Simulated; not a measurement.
# Si2Sn: from a guess to a relaxed structure, part 2 of 3

The task: take a trial cell of Si2Sn to zero force and stress.

DFT PBE, scalar-relativistic, plane waves, PAW. The steps go on from the part before.

### Step 4. Full relaxation

The end of the coarse run is made exact in the group found at a tolerance of 0.06 Å and reduced to its primitive cell.

Contents of input.yaml:

```yaml
crystal:
  lattice:
    - [2.1803718838, -2.4145339472, 0.0]
    - [2.1803718838, 2.4145339472, 0.0]
    - [-2.044027521, 0.0, 5.5196658555]
  atoms:
    - { symbol: Si, position: [0.7999412687, 0.7999412687, 0.6057515006] }
    - { symbol: Si, position: [0.2000587313, 0.2000587313, 0.3942484994] }
    - { symbol: Sn, position: [0.5, 0.5, 0.0] }
basis:
  ecutwfc: 420
kpoints:
  mp_grid: { grid: [14, 14, 8] }
hamiltonian:
  xc: pbe
scf:
  occupations: { method: gaussian, width: 0.1 }
output:
  forces: true
  stress: true
  eigenvalues: true
relax:
  adjacent_minimum: "off"
  f_tol: 0.01
  max_steps: 80
  cell: { stress_tol: 0.05 }
```

On the command line:

```
> dft run input.yaml --threads 1 --pin off --max-ram 2560MiB --backend cpu --events-out ev --progress --plain --runs-dir out
```

The program printed:

```text
Warning: RAYON_NUM_THREADS=1 ignored (pool sized by the plan → 1); use --threads N
Engine: dft, x86_64-unknown-linux-gnu
Pseudopotentials: kind: paw
Pseudopotential: Si, paw, valence charge 4, recommended cutoff 420 eV (normal), Si.paw
Pseudopotential: Sn, paw, valence charge 14, recommended cutoff 420 eV (normal), Sn.paw
Functional definition: PBE
  parameter kappa = 0.804
  parameter beta = 0.06672455060314922
  exchange = pbe_x(kappa = kappa, mu = beta*pi^2/3)
  correlation = pbe_c(beta = beta)
Crystal: 3 atoms, lattice volume = 58.117 Å³
Basis set: ecut = 420 eV, 1141 PW (Γ), exchange–correlation on 48×48×80 points (8 copies of the dense FFT grid, shifted against one another)
Bands: 15, of which v1, the nominal top of the filled ones, is band 11 counted from 1 (10 counted from 0)
Symmetry: 4 space group operations
Space group: C2/m (ITA 12), of the structure as read, at distance tolerance 3.9e-5 Å
k-points: 429 of 1568
Non-local potential: Si, projectors of the file, l = 0: 2, l = 1: 2, l = 2: 2
Non-local potential: Sn, projectors of the file, l = 0: 2, l = 1: 2, l = 2: 2, l = 3: 2
PAW form: soft (Blöchl's): semilocal exchange-correlation on the pseudo side does not see the compensation charge
PAW one-centre angular grid: Si, 110 points (default); XC on 64 Gauss nodes
PAW one-centre angular grid: Sn, 590 points (default); XC on 64 Gauss nodes
Initial density: superposition of atomic densities (neutral atoms: chi_scale 0, normalization atom), corrected by the library's trained network
Initial wavefunctions: pseudopotential atomic-orbital guess
Functional: x = pbe(κ = 0.804, μ = 0.2195149727645171), c = pbe(β = 0.06672455060314922)
SCF iter   1: F=—  HF=-7294.544735 eV  |F-HF|=—  |Δ(HF+E_count)|=         —  Δρ=1.60e-3  dr2=6.98e-4  ethr=1.77e-3  ⟨swp⟩=5.9  Hψ=38812  notcnv=0
preconditioner: auto → Kerker (q_TF=auto, 2.320 Å⁻¹)  [metal: Δε(μ)=0.001 eV  Ē_g=15.265 eV  σ=0.100 eV  W_gap=0.01  n_scr=12 (ndim 8)  ℏωp=22.8 eV  f_vac=0.000  D(μ)=1.55/eV (n_scr^D=10)]
SCF iter   2: F=—  HF=-7294.544584 eV  |F-HF|=—  |Δ(HF+E_count)|=   1.51e-4  Δρ=8.49e-4  dr2=2.21e-4  ethr=3.17e-6  ⟨swp⟩=2.0  Hψ=14542  notcnv=0
SCF iter   3: F=—  HF=-7294.544775 eV  |F-HF|=—  |Δ(HF+E_count)|=   1.91e-4  Δρ=3.38e-4  dr2=3.96e-5  ethr=1.01e-6  ⟨swp⟩=2.1  Hψ=10882  notcnv=0
SCF iter   4: F=—  HF=-7294.544796 eV  |F-HF|=—  |Δ(HF+E_count)|=   2.13e-5  Δρ=5.94e-5  dr2=1.56e-6  ethr=1.80e-7  ⟨swp⟩=2.8  Hψ=10411  notcnv=0
iter 5 did not close the SCF: its close was put off for the readings that it lacked (scf_convergence_deferred on its scf_iter line)
SCF iter   5: F=-7294.544796 eV  HF=-7294.544796 eV  |F-HF|=5.07e-9  |Δ(HF+E_count)|=   4.73e-7  Δρ=1.01e-5  dr2=6.21e-8  ethr=7.08e-9  ⟨swp⟩=2.0  Hψ=10866  notcnv=0
SCF iter   6: F=-7294.544796 eV  HF=-7294.544796 eV  |F-HF|=2.88e-9  |Δ(HF+E_count)|=   1.71e-8  Δρ=2.63e-6  dr2=4.26e-9  ethr=2.82e-10  ⟨swp⟩=3.7  Hψ=27138  notcnv=0
SCF 1 converged in 6 iterations: F = -7294.544796 eV  dr2 = 4.26e-9
relax step   1: F+E_penalty+E_count = -7294.54479578 eV  Δ(F+E_penalty+E_count) = +0.000e0 eV  max|allowed force component| = 1.157e-1 eV/Å  Δτ_max = 0.0000 Å  P = +0.784 GPa  Ω = 58.117 Å³  (6 SCF iters, dr2 threshold 1.00e-7 eV, accepted)
Crystal: 3 atoms, lattice volume = 59.001 Å³
Basis set: ecut = 420 eV, 1161 PW (Γ), exchange–correlation on 48×48×80 points (8 copies of the dense FFT grid, shifted against one another)
Initial density: handed on by an earlier stage of this run
Initial wavefunctions: those handed on with the density
iter 1 solved again at ethr=1.84e-5 eV; its pass at ethr=3.10e-3 eV (dr2=4.04e-3 eV) is discarded
SCF iter   1: F=—  HF=-7294.573090 eV  |F-HF|=—  |Δ(HF+E_count)|=         —  Δρ=1.94e-3  dr2=4.06e-3  ethr=1.84e-5  ⟨swp⟩=1.2  Hψ=44852  notcnv=0
preconditioner: auto → Kerker (q_TF=auto, 2.315 Å⁻¹)  [metal: Δε(μ)=0.002 eV  Ē_g=15.203 eV  σ=0.100 eV  W_gap=0.01  n_scr=12 (ndim 8)  ℏωp=22.7 eV  f_vac=0.000  D(μ)=1.71/eV (n_scr^D=10)]
SCF iter   2: F=—  HF=-7294.572576 eV  |F-HF|=—  |Δ(HF+E_count)|=   5.14e-4  Δρ=1.18e-3  dr2=1.44e-3  ethr=1.84e-5  ⟨swp⟩=1.0  Hψ=6435  notcnv=0
SCF iter   3: F=—  HF=-7294.572303 eV  |F-HF|=—  |Δ(HF+E_count)|=   2.73e-4  Δρ=1.09e-4  dr2=6.01e-6  ethr=6.56e-6  ⟨swp⟩=2.0  Hψ=7879  notcnv=0
SCF iter   4: F=—  HF=-7294.572314 eV  |F-HF|=—  |Δ(HF+E_count)|=   1.08e-5  Δρ=2.99e-5  dr2=5.38e-7  ethr=1.36e-9  ⟨swp⟩=7.8  Hψ=37854  notcnv=0
SCF iter   5: F=-7294.572314 eV  HF=-7294.572314 eV  |F-HF|=2.37e-8  |Δ(HF+E_count)|=   4.20e-8  Δρ=6.32e-6  dr2=3.83e-8  ethr=1.36e-9  ⟨swp⟩=5.6  Hψ=26580  notcnv=0
SCF 2 converged in 5 iterations: F = -7294.572314 eV  dr2 = 3.83e-8
relax step   2: F+E_penalty+E_count = -7294.57231425 eV  Δ(F+E_penalty+E_count) = -2.752e-2 eV  max|allowed force component| = 1.432e-1 eV/Å  Δτ_max = 0.0239 Å  P = -0.420 GPa  Ω = 59.001 Å³  energy of the carried Pulay correction = -1.909e-4 eV  (5 SCF iters, dr2 threshold 3.00e-7 eV, accepted)
Crystal: 3 atoms, lattice volume = 58.125 Å³
Basis set: ecut = 420 eV, 1153 PW (Γ), exchange–correlation on 48×48×80 points (8 copies of the dense FFT grid, shifted against one another)
iter 1 solved again at ethr=4.28e-4 eV; its pass at ethr=3.10e-3 eV (dr2=9.41e-2 eV) is discarded
SCF iter   1: F=—  HF=-7294.675532 eV  |F-HF|=—  |Δ(HF+E_count)|=         —  Δρ=7.83e-3  dr2=9.49e-2  ethr=4.28e-4  ⟨swp⟩=1.0  Hψ=45340  notcnv=0
preconditioner: auto → Kerker (q_TF=auto, 2.320 Å⁻¹)  [metal: Δε(μ)=0.013 eV  Ē_g=15.250 eV  σ=0.100 eV  W_gap=0.07  n_scr=10 (ndim 8)  ℏωp=22.8 eV  f_vac=0.000  D(μ)=1.41/eV (n_scr^D=10)]
SCF iter   2: F=—  HF=-7294.661036 eV  |F-HF|=—  |Δ(HF+E_count)|=   1.45e-2  Δρ=4.71e-3  dr2=3.37e-2  ethr=4.28e-4  ⟨swp⟩=1.0  Hψ=6438  notcnv=0
SCF iter   3: F=—  HF=-7294.653528 eV  |F-HF|=—  |Δ(HF+E_count)|=   7.51e-3  Δρ=5.71e-4  dr2=1.84e-4  ethr=1.53e-4  ⟨swp⟩=2.0  Hψ=8004  notcnv=0  defer=1
SCF iter   4: F=—  HF=-7294.653566 eV  |F-HF|=—  |Δ(HF+E_count)|=   3.85e-5  Δρ=1.81e-4  dr2=2.52e-5  ethr=8.35e-7  ⟨swp⟩=2.8  Hψ=12017  notcnv=0  defer=1
SCF iter   5: F=—  HF=-7294.653562 eV  |F-HF|=—  |Δ(HF+E_count)|=   3.76e-6  Δρ=4.02e-5  dr2=2.12e-6  ethr=1.15e-7  ⟨swp⟩=2.3  Hψ=11046  notcnv=0  defer=1
SCF iter   6: F=-7294.653562 eV  HF=-7294.653562 eV  |F-HF|=5.08e-9  |Δ(HF+E_count)|=   3.27e-7  Δρ=1.36e-5  dr2=1.27e-7  ethr=1.36e-9  ⟨swp⟩=7.1  Hψ=34657  notcnv=0
SCF 3 converged in 6 iterations: F = -7294.653562 eV  dr2 = 1.27e-7
relax step   3: F+E_penalty+E_count = -7294.65356204 eV  Δ(F+E_penalty+E_count) = -8.125e-2 eV  max|allowed force component| = 3.834e-2 eV/Å  Δτ_max = 0.1013 Å  P = +1.103 GPa  Ω = 58.125 Å³  energy of the carried Pulay correction = -1.666e-6 eV  (6 SCF iters, dr2 threshold 3.00e-7 eV, accepted)
[... from here on, the SCF cycles and remarks between the steps are left out ...]
relax step   4: F+E_penalty+E_count = -7294.64260691 eV  Δ(F+E_penalty+E_count) = +1.096e-2 eV  max|allowed force component| = 1.149e-1 eV/Å  Δτ_max = 0.0728 Å  P = +0.816 GPa  Ω = 58.982 Å³  energy of the carried Pulay correction = -1.868e-4 eV  (5 SCF iters, dr2 threshold 3.00e-7 eV, rejected (line search))
relax step   5: F+E_penalty+E_count = -7294.66348843 eV  Δ(F+E_penalty+E_count) = -9.926e-3 eV  max|allowed force component| = 2.811e-2 eV/Å  Δτ_max = 0.0394 Å  P = -0.357 GPa  Ω = 59.741 Å³  energy of the carried Pulay correction = -3.484e-4 eV  (8 SCF iters, accepted)
relax step   6: F+E_penalty+E_count = -7294.66427042 eV  Δ(F+E_penalty+E_count) = -7.820e-4 eV  max|allowed force component| = 3.920e-3 eV/Å  Δτ_max = 0.0104 Å  P = +0.066 GPa  Ω = 59.436 Å³  energy of the carried Pulay correction = -2.837e-4 eV  (5 SCF iters, dr2 threshold 3.00e-7 eV, accepted)
relax step   7: F+E_penalty+E_count = -7294.66609069 eV  Δ(F+E_penalty+E_count) = -1.820e-3 eV  max|allowed force component| = 5.411e-3 eV/Å  Δτ_max = 0.0061 Å  P = +0.052 GPa  Ω = 59.526 Å³  energy of the carried Pulay correction = -3.028e-4 eV  (4 SCF iters, dr2 threshold 3.00e-7 eV, accepted)
relax step   8: F+E_penalty+E_count = -7294.66668473 eV  Δ(F+E_penalty+E_count) = -5.940e-4 eV  max|allowed force component| = 4.187e-2 eV/Å  Δτ_max = 0.0231 Å  P = +0.787 GPa  Ω = 59.260 Å³  energy of the carried Pulay correction = -2.462e-4 eV  (5 SCF iters, dr2 threshold 3.00e-7 eV, accepted)
relax step   9: F+E_penalty+E_count = -7294.66849277 eV  Δ(F+E_penalty+E_count) = -1.808e-3 eV  max|allowed force component| = 7.258e-3 eV/Å  Δτ_max = 0.0052 Å  P = +0.058 GPa  Ω = 59.968 Å³  energy of the carried Pulay correction = -3.964e-4 eV  (4 SCF iters, dr2 threshold 3.00e-7 eV, accepted)
relax step  10: F+E_penalty+E_count = -7294.66862171 eV  Δ(F+E_penalty+E_count) = -1.289e-4 eV  max|allowed force component| = 3.223e-3 eV/Å  Δτ_max = 0.0060 Å  P = -0.007 GPa  Ω = 60.135 Å³  energy of the carried Pulay correction = -4.315e-4 eV  (4 SCF iters, dr2 threshold 4.71e-8 eV, accepted)
relax step  11: F+E_penalty+E_count = -7294.66698437 eV  Δ(F+E_penalty+E_count) = +1.637e-3 eV  max|allowed force component| = 6.806e-3 eV/Å  Δτ_max = 0.0222 Å  P = -0.175 GPa  Ω = 60.712 Å³  energy of the carried Pulay correction = -5.523e-4 eV  (5 SCF iters, dr2 threshold 6.58e-8 eV, rejected (line search))
relax step  12: F+E_penalty+E_count = -7294.66865275 eV  Δ(F+E_penalty+E_count) = -3.104e-5 eV  max|allowed force component| = 2.071e-3 eV/Å  Δτ_max = 0.0033 Å  P = -0.010 GPa  Ω = 60.202 Å³  energy of the carried Pulay correction = -4.455e-4 eV  (8 SCF iters, accepted)
relax step  13: F+E_penalty+E_count = -7294.66879018 eV  Δ(F+E_penalty+E_count) = -1.374e-4 eV  max|allowed force component| = 2.312e-3 eV/Å  Δτ_max = 0.0025 Å  P = +0.003 GPa  Ω = 60.249 Å³  energy of the carried Pulay correction = -4.555e-4 eV  (4 SCF iters, dr2 threshold 1.29e-7 eV, accepted)
relax step  14: F+E_penalty+E_count = -7294.67067851 eV  Δ(F+E_penalty+E_count) = -1.888e-3 eV  max|allowed force component| = 4.352e-3 eV/Å  Δτ_max = 0.0000 Å  P = +0.031 GPa  Ω = 60.249 Å³  stress off target by 7.46e-2 GPa  SCF on the basis re-selected at this cell (its energy is not comparable with the rows above)  (6 SCF iters)
relax step  15: F+E_penalty+E_count = -7294.67069035 eV  Δ(F+E_penalty+E_count) = -1.184e-5 eV  max|allowed force component| = 1.890e-3 eV/Å  Δτ_max = 0.0029 Å  P = +0.011 GPa  Ω = 60.321 Å³  energy of the carried Pulay correction = -1.287e-5 eV  (4 SCF iters, dr2 threshold 1.39e-8 eV, accepted)
iter 1 solved again at ethr=1.68e-7 eV; its pass at ethr=3.10e-3 eV (dr2=3.70e-5 eV) is discarded
SCF iter   1: F=—  HF=-7294.670709 eV  |F-HF|=—  |Δ(HF+E_count)|=         —  Δρ=4.48e-6  dr2=8.10e-9  ethr=1.68e-7  ⟨swp⟩=3.1  Hψ=56315  notcnv=0
eigensolver tolerance schedule: the retry pair's looser diagonalisation over-reported the residual by 4571.13 of it (diagonalisation noise at 0.33 of the residual, at the tolerance the schedule requests for it); recorded, not acted on — ethr = c·dr2/N_el stays at c = 1.0e-1
preconditioner: auto → Kerker (q_TF=auto, 2.306 Å⁻¹)  [metal: Δε(μ)=0.004 eV  Ē_g=15.186 eV  σ=0.100 eV  W_gap=0.02  n_scr=10 (ndim 8)  ℏωp=22.4 eV  f_vac=0.000  D(μ)=1.18/eV (n_scr^D=2)]
SCF iter   2: F=—  HF=-7294.670704 eV  |F-HF|=—  |Δ(HF+E_count)|=   5.14e-6  Δρ=2.53e-6  dr2=4.76e-9  ethr=3.68e-11  ⟨swp⟩=3.4  Hψ=14701  notcnv=0
SCF iter   3: F=—  HF=-7294.670704 eV  |F-HF|=—  |Δ(HF+E_count)|=   1.72e-9  Δρ=1.35e-6  dr2=1.70e-9  ethr=2.16e-11  ⟨swp⟩=1.0  Hψ=6435  notcnv=0
SCF iter   4: F=—  HF=-7294.670704 eV  |F-HF|=—  |Δ(HF+E_count)|=  2.93e-10  Δρ=3.14e-7  dr2=4.22e-11  ethr=7.73e-12  ⟨swp⟩=2.2  Hψ=8364  notcnv=0
SCF iter   5: F=-7294.670704 eV  HF=-7294.670704 eV  |F-HF|=0.00e0  |Δ(HF+E_count)|=  2.55e-11  Δρ=3.66e-8  dr2=9.14e-13  ethr=1.00e-12  ⟨swp⟩=6.6  Hψ=31228  notcnv=0
SCF 16 converged in 5 iterations: F = -7294.670704 eV  dr2 = 9.14e-13
relax step  16: F+E_penalty+E_count = -7294.67070352 eV  Δ(F+E_penalty+E_count) = -1.316e-5 eV  max|allowed force component| = 1.907e-3 eV/Å  Δτ_max = 0.0000 Å  P = +0.011 GPa  Ω = 60.321 Å³  stress off target by 2.77e-2 GPa  SCF on the basis re-selected at this cell (its energy is not comparable with the rows above)  (5 SCF iters)
basis re-selected at this cell: Δ(F+E_penalty+E_count) = -1.316e-5 eV, ΔP = -0.000 GPa vs the last step (what re-selecting the basis moved, of the pressure what is left beyond the Pulay correction that the steps carried, after the strain that the cell walked since its last selection, with what the two solves' SCF thresholds leave and, on support functions, any second-order correction that the steps lacked; it is no measure of the basis error at this ecutwfc). This SCF's stress stands 2.77e-2 GPa from its target on what of the cell is left free (relax.cell.stress_tol is 5.00e-2 GPa) and its largest allowed force component is 1.91e-3 eV/Å (relax.f_tol is 1.00e-2 eV/Å): within both
SCF converged after 5 iterations
Free energy (F): -7294.670704 eV
Harris-Foulkes:  -7294.670704 eV  (|F-HF|=0.00e0)
Internal energy: -7294.664800 eV  (E = F + TS)
E sigma→0 (E₀):  -7294.667752 eV
Entropy (-TS):   -0.005904 eV (-1.968 meV/atom)
Fermi energy:    9.602956 eV
--- Per-component energies (eV) ---
  E_band       = -63.238164
  E_kinetic    = 265.561806
  E_local      = -1062.710414  (includes V_loc(G=0)·N_el)
  E_nonlocal   = 18.796584
  E_hartree    = 631.167819
  E_xc         = -493.541740
  E_vxc        = -190.140073  (∫ρ·V_xc dr)
  E_paw        = -5159.538130  (= ΣΔE_a)
  E_vpaw       = -357.081710  (= ΣTr[D̂ρ^β])
  E_aug_tail   = 0.000014  (compensation charges beyond the density's cutoff)
  E_ewald      = -1494.400737
  E_smearing   = -0.005904  (= −TS)
  E_closure    = 0.000000  (closes the sum)
  Σ components = -7294.670704   (vs F -7294.670704, Δ=0.00e0)
--- Forces (eV/Å), atoms counted from 1 ---
  atom   1  Si     0.00056786    -0.00000000     0.00190671
  atom   2  Si    -0.00056786     0.00000000    -0.00190671
  atom   3  Sn     0.00000000     0.00000000     0.00000000
  max |Σ_I F_I| component: 2.17e-19 eV/Å
--- Stress (GPa, compression-positive) ---
        0.024504      -0.000000      -0.005775
       -0.000000      -0.009310       0.000000
       -0.005775       0.000000       0.017194
  P = ⅓ Tr σ = 0.0108 GPa (0.108 kbar)
--- Band table (eV; the first three rows and the last of 429) ---
  k-point 0: bands = ["-11.9900", "-11.9330", "-11.8579", "-11.8577", "-11.8356", "-2.9622", "2.3864", "3.7520", "8.6825", "8.7172", "9.9075", "12.0596", "12.8124", "12.9695", "13.3577"]
  k-point 1: bands = ["-11.9900", "-11.9325", "-11.8579", "-11.8576", "-11.8356", "-2.9022", "1.6931", "4.6177", "8.6466", "8.6792", "9.9221", "12.1385", "12.5008", "13.3903", "13.4735"]
  k-point 2: bands = ["-11.9900", "-11.9313", "-11.8577", "-11.8576", "-11.8356", "-2.7359", "0.7743", "6.0533", "8.5712", "8.5937", "9.9347", "12.2747", "12.2769", "13.5865", "13.9881"]
  k-point 428: bands = ["-11.9280", "-11.9011", "-11.9007", "-11.8559", "-11.7822", "2.9010", "3.1867", "4.0078", "4.3766", "5.2179", "7.3492", "7.8796", "9.8660", "10.6972", "12.4286"]
--- Relaxed structure (14 steps of the walk, 12 accepted, 2 SCFs on fresh bases) ---
  F+E_penalty+E_count = -7294.67070352 eV   max|allowed force component| = 1.907e-3 eV/Å   (the final SCF, on the basis selected at the relaxed cell)
  cell:  # Å, volume = 60.3208 Å³
    - [2.3922677956881397, -2.396670294856587, 0.11791277384618927]
    - [2.3922677956881397, 2.396670294856587, 0.11791277384618933]
    - [-1.9441738960945494, 7.884662086055199e-17, 5.164572243172994]
  atoms:
    - { symbol: Si, position: [0.7749826298283506, 0.7749826298283506, 0.5678491720991626] }
    - { symbol: Si, position: [0.22501737017164905, 0.22501737017164902, 0.43215082790083753] }
    - { symbol: Sn, position: [0.5, 0.5, 3.469446951953614e-18] }
```

It took 13 min on 1 thread of Intel Xeon at 2.50GHz (Skylake/Cascade Lake), shared host; peak memory 0.65 GiB.

Relaxation path:

| step | E - E(step 1) (eV/cell) | largest force component (eV/Å) | pressure (GPa) | volume (Å³) |
| --- | --- | --- | --- | --- |
| 1 | 0.0000 | 0.1157 | 0.78 | 58.12 |
| 2 | -0.0275 | 0.1432 | -0.42 | 59.00 |
| 3 | -0.1088 | 0.0383 | 1.10 | 58.13 |
| 4 | -0.0978 | 0.1149 | 0.82 | 58.98 |
| 5 | -0.1187 | 0.0281 | -0.36 | 59.74 |
| 6 | -0.1195 | 0.0039 | 0.07 | 59.44 |
| 7 | -0.1213 | 0.0054 | 0.05 | 59.53 |
| 8 | -0.1219 | 0.0419 | 0.79 | 59.26 |
| 9 | -0.1237 | 0.0073 | 0.06 | 59.97 |
| 10 | -0.1238 | 0.0032 | -0.01 | 60.13 |
| 11 | -0.1222 | 0.0068 | -0.18 | 60.71 |
| 12 | -0.1239 | 0.0021 | -0.01 | 60.20 |
| 13 | -0.1240 | 0.0023 | 0.00 | 60.25 |
| 14 | -0.1259 | 0.0044 | 0.03 | 60.25 |
| 15 | -0.1259 | 0.0019 | 0.01 | 60.32 |
| 16 | -0.1259 | 0.0019 | 0.01 | 60.32 |

Step 1 is the start. Steps 14, 16 each repeat the geometry before them on a plane-wave basis chosen anew, so the energy can jump there without any move. Steps 4, 11 were tried and not accepted.

Lengths and angles in the start's conventional setting:

|  | before | after | change |
| --- | --- | --- | --- |
| a (Å) | 4.361 | 4.790 | +9.9 % |
| b (Å) | 4.829 | 4.793 | -0.7 % |
| c (Å) | 5.886 | 5.518 | -6.2 % |
| β (°) | 110.32 | 107.81 | -2.3 % |
| volume (Å³/atom) | 19.37 | 20.11 | +3.8 % |
| shortest distance (Å) | 2.470 | 2.489 | +0.8 % |
| space group (0.01 Å) | C2/m | C2/m | same |

Forces and stress were held to the start's 4 operations: a distortion of lower symmetry was not tested.

(Continued in part 3 of 3.)
